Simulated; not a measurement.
**SiGe4Pt: one candidate of a structure search**

Aim: relax a trial structure of SiGe4Pt and see where it ends.

Computed with an electronic-structure code (DFT PBE, scalar-relativistic, plane waves, PAW, unless a step's input says otherwise).

1 further run of the same task is left out (it didn't finish).

### 1 The structure to begin with

Symmetry: F-43m, No. 216, cubic system. The conventional cell has a = 7.427 Å, b = 7.427 Å, c = 7.427 Å, α = 90.00°, β = 90.00°, γ = 90.00°. Si (site symmetry -43m) has 12 Ge at 3.08 Å and 4 Pt at 3.22 Å as nearest neighbours. Around Pt (site symmetry -43m) lie 12 Ge at 3.08 Å and 4 Si at 3.22 Å.

Structure file:

```
Si Ge Pt
1.0
     0.00000    3.71331    3.71331
     3.71331    0.00000    3.71331
     3.71331    3.71331    0.00000
Si Ge Pt
1 4 1
Cartesian
  0.0000 0.0000 0.0000
  4.6447 2.7819 2.7819
  2.7819 4.6447 2.7819
  2.7819 2.7819 4.6447
  4.6447 4.6447 4.6447
  1.8567 1.8567 1.8567
```

A structure generator made this guess: species swapped into a database cell of TbInPt4 (F-43m, No. 216), with Pt on the Tb sites, Si on the In sites and Ge on the Pt sites. Its size is a rough estimate.

### 2 A first look at the guess

input.yaml reads:

```yaml
crystal:
  lattice:
    - [0.0, 3.71330827, 3.71330827]
    - [3.71330827, 0.0, 3.71330827]
    - [3.71330827, 3.71330827, 0.0]
  atoms:
    - { symbol: Si, position: [0.0, 0.0, 0.0] }
    - { symbol: Ge, position: [0.12374508, 0.62541831, 0.62541831] }
    - { symbol: Ge, position: [0.62541831, 0.12374508, 0.62541831] }
    - { symbol: Ge, position: [0.62541831, 0.62541831, 0.12374508] }
    - { symbol: Ge, position: [0.62541831, 0.62541831, 0.62541831] }
    - { symbol: Pt, position: [0.25, 0.25, 0.25] }
basis:
  ecutwfc: 420
kpoints:
  mp_grid: { grid: [4, 4, 4] }
hamiltonian:
  xc: pbe
scf:
  occupations: { method: gaussian, width: 0.1 }
  lower_state_search: "off"
output:
  forces: true
  stress: true
  eigenvalues: true
```

Launch:

```bash
$ dft run input.yaml --threads 1 --pin off --max-ram 2560MiB --backend cpu --events-out ev --progress --plain --runs-dir out
```

Log, shortened:

```text
[...]
SCF converged after 6 iterations
Free energy (F): -30334.650821 eV
[...]
E sigma→0 (E₀):  -30334.634831 eV
Entropy (-TS):   -0.031979 eV (-5.330 meV/atom)
Fermi energy:    13.447383 eV
[...]
--- Forces (eV/Å), atoms counted from 1 ---
  atom   1  Si     0.00000000    -0.00000000    -0.00000000
  atom   2  Ge    -0.00675954     0.00675954     0.00675954
  atom   3  Ge     0.00675954    -0.00675954     0.00675954
  atom   4  Ge     0.00675954     0.00675954    -0.00675954
  atom   5  Ge    -0.00675954    -0.00675954    -0.00675954
  atom   6  Pt     0.00000000     0.00000000    -0.00000000
[...]
--- Stress (GPa, compression-positive) ---
       10.320667      -0.000000      -0.000000
        0.000000      10.320667       0.000000
       -0.000000       0.000000      10.320667
  P = ⅓ Tr σ = 10.3207 GPa (103.207 kbar)
--- Band table (eV; the first three rows and the last of 8) ---
[...]
```

Run time: 1.7 s. Hardware: 1 thread of Intel Xeon 6975P-C (Granite Rapids), shared host; peak memory 0.37 GiB.

From the probe: pressure 10.3 GPa, largest force 0.01 eV/Å, gap on this mesh none (metal). A guess like this is first relaxed loosely on the coarse mesh.

### 3 A loose first relaxation

input.yaml, as its differences from that of step 2:

```diff
@@ -25 +25,6 @@
   eigenvalues: true
+relax:
+  adjacent_minimum: "off"
+  f_tol: 0.04
+  max_steps: 70
+  cell: { stress_tol: 0.4 }
```

Launch:

```bash
$ dft run input.yaml --threads 1 --pin off --max-ram 2560MiB --backend cpu --events-out ev --progress --plain --runs-dir out
```

Log:

```text
Warning: RAYON_NUM_THREADS=1 ignored (pool sized by the plan → 1); use --threads N
Engine: dft, x86_64-unknown-linux-gnu
Pseudopotentials: kind: paw
Pseudopotential: Si, paw, valence charge 4, recommended cutoff 420 eV (normal), Si.paw
Pseudopotential: Ge, paw, valence charge 14, recommended cutoff 420 eV (normal), Ge.paw
Pseudopotential: Pt, paw, valence charge 18, recommended cutoff 420 eV (normal), Pt.paw
Functional definition: PBE
  parameter kappa = 0.804
  parameter beta = 0.06672455060314922
  exchange = pbe_x(kappa = kappa, mu = beta*pi^2/3)
  correlation = pbe_c(beta = beta)
Crystal: 6 atoms, lattice volume = 102.403 Å³
Basis set: ecut = 420 eV, 1989 PW (Γ), exchange–correlation on 72×72×72 points (8 copies of the dense FFT grid, shifted against one another)
Bands: 47, of which v1, the nominal top of the filled ones, is band 39 counted from 1 (38 counted from 0)
Symmetry: 24 space group operations
Space group: F-43m (ITA 216), of the structure as read, at distance tolerance 4.7e-5 Å
k-points: 8 of 64 (time reversal used)
Non-local potential: Si, projectors of the file, l = 0: 2, l = 1: 2, l = 2: 2
Non-local potential: Ge, projectors of the file, l = 0: 2, l = 1: 2, l = 2: 3, l = 3: 1
Non-local potential: Pt, projectors of the file, l = 0: 3, l = 1: 2, l = 2: 2, l = 3: 1
PAW form: soft (Blöchl's): semilocal exchange-correlation on the pseudo side does not see the compensation charge
PAW one-centre angular grid: Si, 110 points (default); XC on 64 Gauss nodes
PAW one-centre angular grid: Ge, 590 points (default); XC on 64 Gauss nodes
PAW one-centre angular grid: Pt, 590 points (default); XC on 64 Gauss nodes
Initial density: superposition of atomic densities (neutral atoms: chi_scale 0, normalization atom), corrected by the library's trained network
Initial wavefunctions: pseudopotential atomic-orbital guess
Functional: x = pbe(κ = 0.804, μ = 0.2195149727645171), c = pbe(β = 0.06672455060314922)
SCF iter   1: F=—  HF=-30334.665403 eV  |F-HF|=—  |Δ(HF+E_count)|=         —  Δρ=5.69e-3  dr2=6.50e-2  ethr=1.77e-3  ⟨swp⟩=5.6  Hψ=1307  notcnv=0
preconditioner: auto → Resta (q_TF=auto, 2.607 Å⁻¹)  ε∞=3.6  [insulator: Δε(μ)=0.101 eV  Ē_g=19.027 eV  σ=0.100 eV  W_gap=0.52  n_scr=26 (ndim 8)  ℏωp=30.7 eV  f_vac=0.000  D(μ)=6.04/eV (n_scr^D=58)  ε∞_Penn≈3.6]
SCF iter   2: F=—  HF=-30334.655536 eV  |F-HF|=—  |Δ(HF+E_count)|=   9.87e-3  Δρ=3.10e-3  dr2=1.98e-2  ethr=8.33e-5  ⟨swp⟩=1.0  Hψ=440  notcnv=0
SCF iter   3: F=—  HF=-30334.650862 eV  |F-HF|=—  |Δ(HF+E_count)|=   4.67e-3  Δρ=3.26e-4  dr2=1.13e-4  ethr=2.54e-5  ⟨swp⟩=2.0  Hψ=462  notcnv=0
SCF iter   4: F=—  HF=-30334.650839 eV  |F-HF|=—  |Δ(HF+E_count)|=   2.28e-5  Δρ=1.22e-4  dr2=8.58e-6  ethr=1.45e-7  ⟨swp⟩=2.0  Hψ=644  notcnv=0
SCF iter   5: F=—  HF=-30334.650820 eV  |F-HF|=—  |Δ(HF+E_count)|=   1.95e-5  Δρ=5.21e-5  dr2=1.60e-6  ethr=1.10e-8  ⟨swp⟩=2.0  Hψ=643  notcnv=0
SCF iter   6: F=-30334.650821 eV  HF=-30334.650821 eV  |F-HF|=1.90e-9  |Δ(HF+E_count)|=   8.76e-7  Δρ=6.08e-6  dr2=2.63e-8  ethr=1.28e-10  ⟨swp⟩=6.6  Hψ=1697  notcnv=0
SCF 1 converged in 6 iterations: F = -30334.650821 eV  dr2 = 2.63e-8
relax step   1: F+E_penalty+E_count = -30334.65082066 eV  Δ(F+E_penalty+E_count) = +0.000e0 eV  max|allowed force component| = 6.760e-3 eV/Å  Δτ_max = 0.0000 Å  P = +10.321 GPa  Ω = 102.403 Å³  (6 SCF iters, dr2 threshold 1.00e-7 eV, accepted)
Crystal: 6 atoms, lattice volume = 116.141 Å³
Basis set: ecut = 420 eV, 2229 PW (Γ), exchange–correlation on 72×72×72 points (8 copies of the dense FFT grid, shifted against one another)
Initial density: handed on by an earlier stage of this run
Initial wavefunctions: those handed on with the density
iter 1 solved again at ethr=8.85e-4 eV; its pass at ethr=3.10e-3 eV (dr2=6.90e-1 eV) is discarded
SCF iter   1: F=—  HF=-30335.071301 eV  |F-HF|=—  |Δ(HF+E_count)|=         —  Δρ=1.47e-2  dr2=7.03e-1  ethr=8.85e-4  ⟨swp⟩=1.0  Hψ=1665  notcnv=0
preconditioner: auto → Kerker (q_TF=auto, 2.553 Å⁻¹)  [metal: Δε(μ)=0.053 eV  Ē_g=18.593 eV  σ=0.100 eV  W_gap=0.28  n_scr=26 (ndim 8)  ℏωp=28.8 eV  f_vac=0.000  D(μ)=7.39/eV (n_scr^D=64)]
SCF iter   2: F=—  HF=-30334.998169 eV  |F-HF|=—  |Δ(HF+E_count)|=   7.31e-2  Δρ=7.38e-3  dr2=2.07e-1  ethr=8.85e-4  ⟨swp⟩=1.2  Hψ=379  notcnv=0
SCF iter   3: F=—  HF=-30334.967665 eV  |F-HF|=—  |Δ(HF+E_count)|=   3.05e-2  Δρ=1.50e-3  dr2=4.27e-3  ethr=2.65e-4  ⟨swp⟩=1.6  Hψ=417  notcnv=0
SCF iter   4: F=—  HF=-30334.966946 eV  |F-HF|=—  |Δ(HF+E_count)|=   7.18e-4  Δρ=6.50e-4  dr2=6.10e-4  ethr=5.48e-6  ⟨swp⟩=2.0  Hψ=720  notcnv=0
SCF iter   5: F=—  HF=-30334.966392 eV  |F-HF|=—  |Δ(HF+E_count)|=   5.54e-4  Δρ=2.34e-4  dr2=1.20e-4  ethr=7.82e-7  ⟨swp⟩=2.0  Hψ=594  notcnv=0
SCF iter   6: F=—  HF=-30334.966439 eV  |F-HF|=—  |Δ(HF+E_count)|=   4.69e-5  Δρ=1.30e-4  dr2=4.26e-5  ethr=1.53e-7  ⟨swp⟩=2.0  Hψ=474  notcnv=0
SCF iter   7: F=-30334.966434 eV  HF=-30334.966434 eV  |F-HF|=2.60e-7  |Δ(HF+E_count)|=   4.87e-6  Δρ=1.75e-5  dr2=5.10e-7  ethr=7.69e-10  ⟨swp⟩=7.2  Hψ=1665  notcnv=0
SCF 2 converged in 7 iterations: F = -30334.966434 eV  dr2 = 5.10e-7
relax step   2: F+E_penalty+E_count = -30334.96643398 eV  Δ(F+E_penalty+E_count) = -3.156e-1 eV  max|allowed force component| = 1.348e-2 eV/Å  Δτ_max = 0.0023 Å  P = -1.567 GPa  Ω = 116.141 Å³  energy of the carried Pulay correction = -3.042e-3 eV  (7 SCF iters, dr2 threshold 6.00e-7 eV, accepted)
Crystal: 6 atoms, lattice volume = 114.122 Å³
iter 1 solved again at ethr=1.90e-5 eV; its pass at ethr=3.10e-3 eV (dr2=1.48e-2 eV) is discarded
SCF iter   1: F=—  HF=-30334.980439 eV  |F-HF|=—  |Δ(HF+E_count)|=         —  Δρ=2.12e-3  dr2=1.38e-2  ethr=1.90e-5  ⟨swp⟩=1.0  Hψ=1578  notcnv=0
preconditioner: auto → Kerker (q_TF=auto, 2.561 Å⁻¹)  [metal: Δε(μ)=0.072 eV  Ē_g=18.648 eV  σ=0.100 eV  W_gap=0.39  n_scr=26 (ndim 8)  ℏωp=29.1 eV  f_vac=0.000  D(μ)=6.81/eV (n_scr^D=64)]
SCF iter   2: F=—  HF=-30334.979200 eV  |F-HF|=—  |Δ(HF+E_count)|=   1.24e-3  Δρ=1.09e-3  dr2=4.13e-3  ethr=1.77e-5  ⟨swp⟩=1.0  Hψ=376  notcnv=0
SCF iter   3: F=—  HF=-30334.978655 eV  |F-HF|=—  |Δ(HF+E_count)|=   5.46e-4  Δρ=1.87e-4  dr2=9.74e-5  ethr=5.30e-6  ⟨swp⟩=1.9  Hψ=399  notcnv=0
SCF iter   4: F=—  HF=-30334.978670 eV  |F-HF|=—  |Δ(HF+E_count)|=   1.50e-5  Δρ=7.34e-5  dr2=5.70e-6  ethr=1.25e-7  ⟨swp⟩=2.0  Hψ=660  notcnv=0
SCF iter   5: F=—  HF=-30334.978662 eV  |F-HF|=—  |Δ(HF+E_count)|=   7.74e-6  Δρ=2.47e-5  dr2=7.91e-7  ethr=7.30e-9  ⟨swp⟩=2.0  Hψ=650  notcnv=0
SCF iter   6: F=-30334.978662 eV  HF=-30334.978662 eV  |F-HF|=9.31e-9  |Δ(HF+E_count)|=   4.42e-8  Δρ=5.16e-6  dr2=3.83e-8  ethr=7.69e-10  ⟨swp⟩=5.0  Hψ=1313  notcnv=0
SCF 3 converged in 6 iterations: F = -30334.978662 eV  dr2 = 3.83e-8
relax step   3: F+E_penalty+E_count = -30334.97866176 eV  Δ(F+E_penalty+E_count) = -1.223e-2 eV  max|allowed force component| = 6.306e-3 eV/Å  Δτ_max = 0.0011 Å  P = -0.275 GPa  Ω = 114.122 Å³  energy of the carried Pulay correction = -2.619e-3 eV  (6 SCF iters, dr2 threshold 6.00e-7 eV, accepted)
Basis set: ecut = 420 eV, 2229 PW (Γ), exchange–correlation on 80×80×80 points (8 copies of the dense FFT grid, shifted against one another)
Initial wavefunctions: pseudopotential atomic-orbital guess (no wavefunctions were taken with the density)
iter 1 solved again at ethr=2.15e-7 eV; its pass at ethr=3.10e-3 eV (dr2=1.68e-4 eV) is discarded
SCF iter   1: F=—  HF=-30334.958591 eV  |F-HF|=—  |Δ(HF+E_count)|=         —  Δρ=2.24e-3  dr2=1.30e-4  ethr=2.15e-7  ⟨swp⟩=3.0  Hψ=2115  notcnv=0
preconditioner: auto → Kerker (q_TF=auto, 2.561 Å⁻¹)  [metal: Δε(μ)=0.076 eV  Ē_g=18.649 eV  σ=0.100 eV  W_gap=0.40  n_scr=26 (ndim 8)  ℏωp=29.1 eV  f_vac=0.000  D(μ)=6.86/eV (n_scr^D=64)]
SCF iter   2: F=—  HF=-30334.975863 eV  |F-HF|=—  |Δ(HF+E_count)|=   1.73e-2  Δρ=1.14e-3  dr2=3.26e-5  ethr=1.67e-7  ⟨swp⟩=2.0  Hψ=472  notcnv=0
SCF iter   3: F=—  HF=-30334.981590 eV  |F-HF|=—  |Δ(HF+E_count)|=   5.73e-3  Δρ=5.27e-5  dr2=2.97e-7  ethr=4.18e-8  ⟨swp⟩=2.0  Hψ=416  notcnv=0
SCF iter   4: F=—  HF=-30334.981613 eV  |F-HF|=—  |Δ(HF+E_count)|=   2.32e-5  Δρ=2.93e-6  dr2=8.14e-9  ethr=3.81e-10  ⟨swp⟩=2.0  Hψ=675  notcnv=0
iter 5 did not close the SCF: its close was put off for the readings that it lacked (scf_convergence_deferred on its scf_iter line)
SCF iter   5: F=-30334.981613 eV  HF=-30334.981613 eV  |F-HF|=7.35e-10  |Δ(HF+E_count)|=   6.23e-9  Δρ=7.35e-7  dr2=1.19e-9  ethr=1.04e-11  ⟨swp⟩=3.0  Hψ=711  notcnv=0
SCF iter   6: F=-30334.981613 eV  HF=-30334.981613 eV  |F-HF|=3.20e-10  |Δ(HF+E_count)|=  9.46e-11  Δρ=3.60e-7  dr2=2.52e-10  ethr=1.52e-12  ⟨swp⟩=2.0  Hψ=1225  notcnv=0
SCF 4 converged in 6 iterations: F = -30334.981613 eV  dr2 = 2.52e-10
relax step   4: F+E_penalty+E_count = -30334.98161326 eV  Δ(F+E_penalty+E_count) = -2.952e-3 eV  max|allowed force component| = 6.245e-3 eV/Å  Δτ_max = 0.0000 Å  P = -0.248 GPa  Ω = 114.122 Å³  stress off target by 2.48e-1 GPa  SCF on the basis re-selected at this cell (its energy is not comparable with the rows above)  (6 SCF iters)
basis re-selected at this cell: Δ(F+E_penalty+E_count) = -2.952e-3 eV, ΔP = +0.027 GPa vs the last step (what re-selecting the basis moved, of the pressure what is left beyond the Pulay correction that the steps carried, after the strain that the cell walked since its last selection, with what the two solves' SCF thresholds leave and, on support functions, any second-order correction that the steps lacked; it is no measure of the basis error at this ecutwfc). The dense FFT grid was sized anew with the basis: this SCF ran on 40×40×40 points, the steps before it on 36×36×36, so part of this shift can come from that change (see relax.cell in the input reference). This SCF's stress stands 2.48e-1 GPa from its target on what of the cell is left free (relax.cell.stress_tol is 4.00e-1 GPa) and its largest allowed force component is 6.24e-3 eV/Å (relax.f_tol is 4.00e-2 eV/Å): within both
SCF converged after 6 iterations
Free energy (F): -30334.981613 eV
Harris-Foulkes:  -30334.981613 eV  (|F-HF|=3.20e-10)
Internal energy: -30334.947348 eV  (E = F + TS)
E sigma→0 (E₀):  -30334.964481 eV
Entropy (-TS):   -0.034265 eV (-5.711 meV/atom)
Fermi energy:    11.633104 eV
--- Per-component energies (eV) ---
  E_band       = -738.843187
  E_kinetic    = 1114.908535
  E_local      = -11496.978851  (includes V_loc(G=0)·N_el)
  E_nonlocal   = 1889.062042
  E_hartree    = 4936.927262
  E_xc         = -617.293804
  E_vxc        = -604.542795  (∫ρ·V_xc dr)
  E_paw        = -18030.922431  (= ΣΔE_a)
  E_vpaw       = -1515.148510  (= ΣTr[D̂ρ^β])
  E_aug_tail   = 0.001355  (compensation charges beyond the density's cutoff)
  E_ewald      = -8130.651457
  E_smearing   = -0.034265  (= −TS)
  E_closure    = -0.000000  (closes the sum)
  Σ components = -30334.981613   (vs F -30334.981613, Δ=0.00e0)
--- Forces (eV/Å), atoms counted from 1 ---
  atom   1  Si     0.00000000    -0.00000000    -0.00000000
  atom   2  Ge    -0.00624483     0.00624483     0.00624483
  atom   3  Ge     0.00624483    -0.00624483     0.00624483
  atom   4  Ge     0.00624483     0.00624483    -0.00624483
  atom   5  Ge    -0.00624483    -0.00624483    -0.00624483
  atom   6  Pt     0.00000000    -0.00000000    -0.00000000
  max |Σ_I F_I| component: 8.90e-17 eV/Å
--- Stress (GPa, compression-positive) ---
       -0.247835      -0.000000      -0.000000
       -0.000000      -0.247835      -0.000000
       -0.000000      -0.000000      -0.247835
  P = ⅓ Tr σ = -0.2478 GPa (-2.478 kbar)
--- Band table (eV; the first three rows and the last of 8) ---
  k-point 0: bands = ["-85.9739", "-40.2219", "-40.2219", "-40.2219", "-13.5909", "-13.5264", "-13.5264", "-13.5264", "-13.5259", "-13.5259", "-13.4354", "-13.4354", "-13.4354", "-13.3760", "-13.3760", "-13.3760", "-13.3681", "-13.3681", "-13.3423", "-13.3423", "-13.3423", "-13.2868", "-13.2868", "-13.2868", "-1.5968", "4.9160", "5.1013", "5.1013", "5.1013", "5.7438", "6.9269", "6.9269", "6.9269", "8.0395", "8.0395", "10.3621", "10.3621", "10.3621", "11.5663", "11.6043", "11.6043", "11.6043", "11.9385", "11.9385", "18.0722", "18.0722", "18.0722"]
  k-point 1: bands = ["-85.9739", "-40.2219", "-40.2219", "-40.2219", "-13.5700", "-13.5235", "-13.5235", "-13.5165", "-13.4947", "-13.4947", "-13.4353", "-13.4278", "-13.4278", "-13.3840", "-13.3840", "-13.3761", "-13.3720", "-13.3710", "-13.3710", "-13.3467", "-13.3467", "-13.3145", "-13.3145", "-13.2868", "-1.1942", "2.5877", "4.7419", "4.7419", "4.7790", "6.9665", "7.2438", "7.2438", "8.6841", "8.6841", "8.7938", "9.7074", "9.7825", "9.7825", "11.1053", "11.1053", "11.3279", "13.7607", "13.7607", "14.1645", "15.4655", "15.4655", "15.6706"]
  k-point 2: bands = ["-85.9739", "-40.2220", "-40.2219", "-40.2219", "-13.5534", "-13.5210", "-13.5210", "-13.4822", "-13.4347", "-13.4305", "-13.4305", "-13.4224", "-13.4223", "-13.4223", "-13.4011", "-13.4011", "-13.3865", "-13.3865", "-13.3762", "-13.3684", "-13.3684", "-13.3336", "-13.3336", "-13.2868", "-0.4477", "1.0541", "4.4800", "4.4889", "4.4889", "7.1692", "7.5148", "7.5148", "8.8041", "8.8041", "9.8033", "9.9284", "9.9284", "10.7936", "11.7879", "11.9128", "11.9128", "12.7239", "12.7239", "14.2706", "14.8441", "15.5971", "15.5971"]
  k-point 7: bands = ["-85.9739", "-40.2220", "-40.2220", "-40.2219", "-13.5050", "-13.5048", "-13.4991", "-13.4948", "-13.4431", "-13.4370", "-13.4354", "-13.4323", "-13.4110", "-13.4085", "-13.4050", "-13.4023", "-13.3919", "-13.3901", "-13.3746", "-13.3741", "-13.3489", "-13.3482", "-13.3388", "-13.3383", "0.4207", "0.6250", "2.7056", "3.4308", "5.7449", "7.5280", "7.7486", "8.1605", "9.1576", "9.2059", "9.4551", "9.7479", "9.7956", "11.5853", "11.6807", "12.0165", "12.8918", "13.1632", "13.7097", "14.0781", "14.9208", "15.7702", "15.8767"]
--- Relaxed structure (3 steps of the walk, 3 accepted, 1 SCFs on fresh bases) ---
  F+E_penalty+E_count = -30334.98161326 eV   max|allowed force component| = 6.245e-3 eV/Å   (the final SCF, on the basis selected at the relaxed cell)
  cell:  # Å, volume = 114.1220 Å³
    - [1.2738430082238982e-35, 3.849873051544625, 3.849873051544625]
    - [3.849873051544625, -7.6430580493433856e-34, 3.849873051544625]
    - [3.849873051544625, 3.849873051544625, -7.515673748520995e-34]
  atoms:
    - { symbol: Si, position: [-7.299435527917684e-21, -2.6764596935684842e-20, 2.189830658374741e-20] }
    - { symbol: Ge, position: [0.12345277609597716, 0.6255157413013409, 0.625515741301341] }
    - { symbol: Ge, position: [0.6255157413013409, 0.12345277609597716, 0.625515741301341] }
    - { symbol: Ge, position: [0.6255157413013409, 0.6255157413013409, 0.12345277609597716] }
    - { symbol: Ge, position: [0.6255157413013409, 0.6255157413013409, 0.6255157413013409] }
    - { symbol: Pt, position: [0.24999999999999997, 0.24999999999999997, 0.24999999999999997] }
```

It took 7.5 s on 1 thread of Intel Xeon 6975P-C (Granite Rapids), shared host; peak memory 0.4 GiB.

Relaxation path:

```csv
step,energy from step 1 (eV/cell),largest force component (eV/Å),pressure (GPa),volume (Å³)
1,0.0000,0.0068,10.32,102.40
2,-0.3156,0.0135,-1.57,116.14
3,-0.3278,0.0063,-0.27,114.12
4,-0.3308,0.0062,-0.25,114.12
```

Step 1 is the start. Step 4 repeats the geometry before it on a plane-wave basis chosen anew for that cell, so its energy need not be comparable with the rows above.

Lengths and angles in the start's conventional setting:

|  | before | after | change |
| --- | --- | --- | --- |
| a (Å) | 7.427 | 7.700 | +3.7 % |
| b (Å) | 7.427 | 7.700 | +3.7 % |
| c (Å) | 7.427 | 7.700 | +3.7 % |
| volume (Å³/atom) | 17.07 | 19.02 | +11.4 % |
| shortest distance (Å) | 2.617 | 2.711 | +3.6 % |
| space group (0.01 Å) | F-43m | F-43m | same |

The run keeps the 24 symmetry operations of the start, so it could not have lowered the symmetry.

(Part 1 of 2 ends here.)
